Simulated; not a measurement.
# Se2− (doublet): correlated methods under varied settings

What do other methods and options give for Se2− (doublet) at this geometry, and how long do they take?

Program: an electronic-structure code, Gaussian basis. Level of theory: the settings change from run to run. These are calculated values, not measurements.

18 further runs of the same task are left out: 5 that didn't finish, 13 set aside as unsound or not needed.

### 1 What is computed

The geometry is a PBE0/def2-TZVPD stationary point (not a proven minimum). No spin-orbit coupling is included. The filled d shell of Se may be among the frozen orbitals whatever the setting's name suggests; the logs give the count.

2 atoms, charge -1, spin multiplicity 2.

Atoms are counted from 1 here; the program's logs count them from 0.

Bond lengths: Se1–Se2 2.274 Å.

### 2 BCCD(T) on ROHF/cc-pVDZ

File in.yaml:

```yaml
crystal:
  periodic: [false, false, false]
  atoms:
    - {symbol: Se, position_ang: [0.000000, 0.000000, 0.000000]}
    - {symbol: Se, position_ang: [0.000000, 0.000000, 2.273600]}
basis:
  gaussian: {orbitals: cc-pVDZ}
total_charge: -1
magnetization: {spin_polarized: false, initial_magnetization: 1}
correlation: {method: bccd_t, electrons: outside_noble_gas, diis_vectors: 1}
accuracy: high
```

The run is started by

```sh
$ dft run in.yaml --threads 1 --pin off --events-out ev --progress --plain --max-ram 2393MiB
```

What it wrote, cut to the lines that bear on the results:

```text
Functional definition: HF
  name "HF"
  cite "Fock, Z. Phys. 61, 126 (1930) doi:10.1007/BF01340294"
  parent pbe
[...]
995 factors; integrals over basis functions are off by at most 4.6e-9 eV
[...]
mean field -130605.65562891 eV, -4799.6693166695 hartree, gradient 5.5e-8 eV, S^2 0.750000; 6 other end points of the search recorded, 0 dependent functions left out
[...]
determinant -130605.65562891 eV, -4799.6693166695 hartree, with singles and doubles -130612.12088665 eV, -4799.9069105091 hartree
determinant -130602.70761160 eV, -4799.5609790316 hartree, with singles and doubles -130609.40663440 eV, -4799.8071635785 hartree
determinant -130602.39845225 eV, -4799.5496176348 hartree, with singles and doubles -130608.62069586 eV, -4799.7782808701 hartree
28 core orbitals not correlated: weight in the atoms' cores, before any rotation towards them, 1.000 or more for the frozen orbitals, at most 0.000 for the correlated occupied ones
reference -130605.65562891 eV, -4799.6693166695 hartree; 7, 6 occupied and 19, 20 virtual orbitals, 995 factors
second order -5.90865850 eV of doubles, -0.07610244 eV of singles
cycle   1  -6.46340435 eV  change    1.9e-3 eV  update   2.4e-3
[...]
cycle  19  -6.46279237 eV  change  -5.1e-10 eV  update  3.8e-10
perturbative correction -0.19856532 eV, -0.0072971410 hartree
Total energy: -130612.31698660 eV, -4799.9141170495 hartree
```

Wall time 7.5 s (1 thread of INTEL XEON PLATINUM 8581C at 2.10GHz, shared host).

From the report: correlation -6.6614 eV; largest double amplitude 0.08.

### 3 CCSD on UHF/6-31G

File in.yaml:

```yaml
crystal:
  periodic: [false, false, false]
  atoms:
    - {symbol: Se, position_ang: [0.000000, 0.000000, 0.000000]}
    - {symbol: Se, position_ang: [0.000000, 0.000000, 2.273600]}
basis:
  gaussian: {orbitals: 6-31G}
total_charge: -1
magnetization: {spin_polarized: true, initial_magnetization: 1}
correlation: {method: ccsd, electrons: outside_noble_gas}
```

The command is unchanged.

What it wrote, cut to the lines that bear on the results:

```text
Functional definition: HF
  name "HF"
  cite "Fock, Z. Phys. 61, 126 (1930) doi:10.1007/BF01340294"
  parent pbe
[...]
507 factors; integrals over basis functions are off by at most 7.1e-4 eV
[...]
mean field -130588.03957502 eV, -4799.0219386295 hartree, gradient 8.7e-7 eV, S^2 0.758728; 9 other end points of the search recorded, 0 dependent functions left out
determinant -130588.03957502 eV, -4799.0219386295 hartree, with singles and doubles -130590.83883151 eV, -4799.1248094083 hartree
determinant -130585.09820305 eV, -4798.9138452036 hartree, with singles and doubles -130587.31850154 eV, -4798.9954396680 hartree
determinant -130585.06043930 eV, -4798.9124574112 hartree, with singles and doubles -130588.15079870 eV, -4799.0260260244 hartree
determinant -130584.99710552 eV, -4798.9101299376 hartree, with singles and doubles -130588.07195195 eV, -4799.0231284597 hartree
determinant -130584.99225192 eV, -4798.9099515713 hartree, with singles and doubles -130588.08533027 eV, -4799.0236201041 hartree
28 core orbitals not correlated: weight in the atoms' cores, before any rotation towards them, 1.000 or more for the frozen orbitals, at most 0.000 for the correlated occupied ones
reference -130588.03957502 eV, -4799.0219386295 hartree; 7, 6 occupied and 23, 24 virtual orbitals, 507 factors
second order -2.48737884 eV of doubles, -0.00000000 eV of singles
cycle   1  -2.82124296 eV  change   -3.5e-1 eV  update   1.1e-2
[...]
cycle   6  -2.83281018 eV  change   -1.2e-5 eV  update   9.9e-6
Total energy: -130590.87238519 eV, -4799.1260424833 hartree
```

Run time: 5.5 s. Hardware: 1 thread of INTEL XEON PLATINUM 8581C at 2.10GHz, shared host.

From the report: ⟨S²⟩ of the determinant 0.759 (pure doublet: 0.75); correlation -2.8328 eV; T1 0.009; largest double amplitude 0.10.

### 4 CASSCF(1,2)/STO-3G

File in.yaml:

```yaml
crystal:
  periodic: [false, false, false]
  atoms:
    - {symbol: Se, position_ang: [0.000000, 0.000000, 0.000000]}
    - {symbol: Se, position_ang: [0.000000, 0.000000, 2.273600]}
basis:
  gaussian: {orbitals: STO-3G}
total_charge: -1
magnetization: {spin_polarized: false, initial_magnetization: 1}
correlation: {active_space: {window: {electrons: 1, orbitals: 2}}}
```

The command is unchanged.

What it wrote:

```text
Functional definition: HF
  name "HF"
  cite "Fock, Z. Phys. 61, 126 (1930) doi:10.1007/BF01340294"
  parent pbe
  exchange = exact_x
  correlation = 0
351 factors; integrals over basis functions are off by at most 1.2e-5 eV
mean field evaluation 1: about -129172.8312 eV, gradient 3.8e0 eV
mean field evaluation 2: about -129172.8476 eV, gradient 3.8e0 eV
mean field evaluation 4: about -129172.9156 eV, gradient 3.4e-2 eV
mean field evaluation 8: about -129172.9156 eV, gradient 2.5e-7 eV
mean field evaluation 16: about -129172.9063 eV, gradient 2.3e-1 eV
mean field -129172.91558871 eV, -4747.0170913382 hartree, gradient 2.5e-7 eV, S^2 0.750000; 4 other end points of the search recorded, 0 dependent functions left out
reference -129172.91558871 eV, -4747.0170913382 hartree; 35, 34 occupied and 1, 2 virtual orbitals, 351 factors
state -129172.91558871 eV, -4747.0170913382 hartree
Total energy: -129172.91558871 eV, -4747.0170913382 hartree
```

Run time: 0.81 s. Hardware: 1 thread of INTEL XEON PLATINUM 8581C at 2.10GHz, shared host.

From the report: 2 determinants; active occupations 1.00, 0.00. With so small a space the active step adds no correlation: the energy is the mean field's.

### 5 CCSD on UHF/STO-3G

File in.yaml:

```yaml
crystal:
  periodic: [false, false, false]
  atoms:
    - {symbol: Se, position_ang: [0.000000, 0.000000, 0.000000]}
    - {symbol: Se, position_ang: [0.000000, 0.000000, 2.273600]}
basis:
  gaussian: {orbitals: STO-3G}
total_charge: -1
magnetization: {spin_polarized: true, initial_magnetization: 1}
correlation: {method: ccsd, electrons: outside_noble_gas}
```

Same command.

What it wrote, cut to the lines that bear on the results:

```text
Functional definition: HF
  name "HF"
  cite "Fock, Z. Phys. 61, 126 (1930) doi:10.1007/BF01340294"
  parent pbe
[...]
351 factors; integrals over basis functions are off by at most 1.2e-5 eV
[...]
mean field -129172.92217863 eV, -4747.0173335132 hartree, gradient 1.1e-6 eV, S^2 0.750881; 6 other end points of the search recorded, 0 dependent functions left out
determinant -129172.92217863 eV, -4747.0173335132 hartree, with singles and doubles -129173.89122433 eV, -4747.0529452859 hartree
determinant -129169.75742421 eV, -4746.9010309334 hartree, with singles and doubles -129171.03300471 eV, -4746.9479076524 hartree
determinant -129169.59451080 eV, -4746.8950439760 hartree, with singles and doubles -129169.98517268 eV, -4746.9094005353 hartree
28 core orbitals not correlated: weight in the atoms' cores, before any rotation towards them, 0.999 or more for the frozen orbitals, at most 0.001 for the correlated occupied ones
reference -129172.92217863 eV, -4747.0173335132 hartree; 7, 6 occupied and 1, 2 virtual orbitals, 351 factors
second order -0.71770457 eV of doubles, -0.00000000 eV of singles
cycle   1  -0.84956457 eV  change   -2.1e-1 eV  update   4.9e-2
[...]
cycle  10  -0.96951947 eV  change    4.4e-6 eV  update   8.2e-7
WARN: these amplitudes may be one of several solutions (largest doubles amplitude 0.14, level shift 1.93 eV)
Total energy: -129173.89169810 eV, -4747.0529626966 hartree
```

Wall time 1.2 s (1 thread of INTEL XEON PLATINUM 8581C at 2.10GHz, shared host).

From the report: ⟨S²⟩ of the determinant 0.751 (pure doublet: 0.75); correlation -0.9695 eV; T1 0.004; largest double amplitude 0.14. The report flags that the cluster equations may have other roots.

### 6 BCCD(T) on ROHF/6-31G*

File in.yaml:

```yaml
crystal:
  periodic: [false, false, false]
  atoms:
    - {symbol: Se, position_ang: [0.000000, 0.000000, 0.000000]}
    - {symbol: Se, position_ang: [0.000000, 0.000000, 2.273600]}
basis:
  gaussian: {orbitals: "6-31G*"}
total_charge: -1
magnetization: {spin_polarized: false, initial_magnetization: 1}
correlation: {method: bccd_t, electrons: outside_noble_gas}
```

The command is unchanged.

What it wrote, cut to the lines that bear on the results:

```text
Functional definition: HF
  name "HF"
  cite "Fock, Z. Phys. 61, 126 (1930) doi:10.1007/BF01340294"
  parent pbe
[...]
661 factors; integrals over basis functions are off by at most 1.3e-3 eV
[...]
mean field -130591.17495352 eV, -4799.1371616644 hartree, gradient 2.9e-6 eV, S^2 0.750000; 6 other end points of the search recorded, 0 dependent functions left out
[...]
determinant -130591.17495352 eV, -4799.1371616644 hartree, with singles and doubles -130597.69566243 eV, -4799.3767932968 hartree
determinant -130588.27610824 eV, -4799.0306310649 hartree, with singles and doubles -130595.02860260 eV, -4799.2787806558 hartree
determinant -130587.92238608 eV, -4799.0176320155 hartree, with singles and doubles -130594.17731566 eV, -4799.2474964378 hartree
28 core orbitals not correlated: weight in the atoms' cores, before any rotation towards them, 1.000 or more for the frozen orbitals, at most 0.000 for the correlated occupied ones
reference -130591.17495352 eV, -4799.1371616644 hartree; 7, 6 occupied and 35, 36 virtual orbitals, 661 factors
second order -5.96872195 eV of doubles, -0.07748333 eV of singles
cycle   1  -6.51520379 eV  change   -1.0e-1 eV  update   7.4e-3
[...]
cycle   6  -6.51993400 eV  change   -1.6e-6 eV  update   1.1e-5
perturbative correction -0.22344965 eV, -0.0082116231 hartree
Total energy: -130597.91833717 eV, -4799.3849764426 hartree
```

Wall time 6.5 s (1 thread of INTEL XEON PLATINUM 8581C at 2.10GHz, shared host).

From the report: correlation -6.7434 eV; largest double amplitude 0.07.

### 7 NEVPT4(SD)(5,7)/cc-pVDZ

File in.yaml:

```yaml
crystal:
  periodic: [false, false, false]
  atoms:
    - {symbol: Se, position_ang: [0.000000, 0.000000, 0.000000]}
    - {symbol: Se, position_ang: [0.000000, 0.000000, 2.273600]}
basis:
  gaussian: {orbitals: cc-pVDZ}
total_charge: -1
magnetization: {spin_polarized: false, initial_magnetization: 1}
correlation: {method: fic_nevpt4_sd, electrons: outside_noble_gas, active_space: {window: {electrons: 5, orbitals: 7}, states: [{multiplicity: 2, weights: [0.5, 1]}], root: 0}}
accuracy: high
```

Same command.

What it wrote, cut to the lines that bear on the results:

```text
Functional definition: HF
  name "HF"
  cite "Fock, Z. Phys. 61, 126 (1930) doi:10.1007/BF01340294"
  parent pbe
[...]
995 factors; integrals over basis functions are off by at most 4.6e-9 eV
[...]
mean field -130605.65562891 eV, -4799.6693166695 hartree, gradient 5.5e-8 eV, S^2 0.750000; 4 other end points of the search recorded, 0 dependent functions left out
reference -130605.65562891 eV, -4799.6693166695 hartree; 35, 34 occupied and 19, 20 virtual orbitals, 995 factors
state -130606.59119884 eV, -4799.7036982301 hartree
state -130606.59119884 eV, -4799.7036982301 hartree
state -130606.59119884 eV, -4799.7036982301 hartree; corrected -130612.09253095 eV, -4799.9058684563 hartree
state -130606.59119884 eV, -4799.7036982301 hartree; corrected -130612.09253095 eV, -4799.9058684563 hartree
an earlier search ended where averaged states of different weights were degenerate, so these states were given the mean of their weights and the orbitals were optimised with it
Total energy: -130612.09253095 eV, -4799.9058684563 hartree
```

Run time: 32 s. Hardware: 1 thread of INTEL XEON PLATINUM 8581C at 2.10GHz, shared host; peak memory 0.28 GiB.

From the report: 372 determinants; active occupations (of the averaged states) 1.97, 1.49, 1.49, 0.02, 0.01, 0.01, 0.01.

### 8 The runs in one table

 † marks a result that the program doubts.

| level | correlated | functions | energy (eV) | time |
| --- | --- | --- | --- | --- |
| BCCD(T) on ROHF/cc-pVDZ | outside noble gas | 54 | -130612.3170 | 7.5 s |
| CCSD on UHF/6-31G | outside noble gas | 58 | -130590.8724 | 5.5 s |
| CASSCF(1,2)/STO-3G |  | 36 | -129172.9156 | 0.81 s |
| CCSD on UHF/STO-3G † | outside noble gas | 36 | -129173.8917 | 1.2 s |
| BCCD(T) on ROHF/6-31G* | outside noble gas | 70 | -130597.9183 | 6.5 s |
| NEVPT4(SD)(5,7)/cc-pVDZ (lowest root of an average) | outside noble gas | 54 | -130612.0925 | 32 s |

### 9 Outcome

| quantity | value |
| --- | --- |
| runs | 6 |
| quickest | CASSCF(1,2)/STO-3G, 0.81 s |
| slowest | NEVPT4(SD)(5,7)/cc-pVDZ (lowest root of an average), 32 s |

Total energies in different bases, with other cores or another treatment of relativity can't be set against each other. NEVPT4(SD)(5,7)/cc-pVDZ (lowest root of an average) took 40 times as long as CASSCF(1,2)/STO-3G; the jobs differ in more than the method.

Hardware for the timed runs behind this: one thread of Intel Xeon Platinum 8581C. The machines were shared, and the program was a development build.
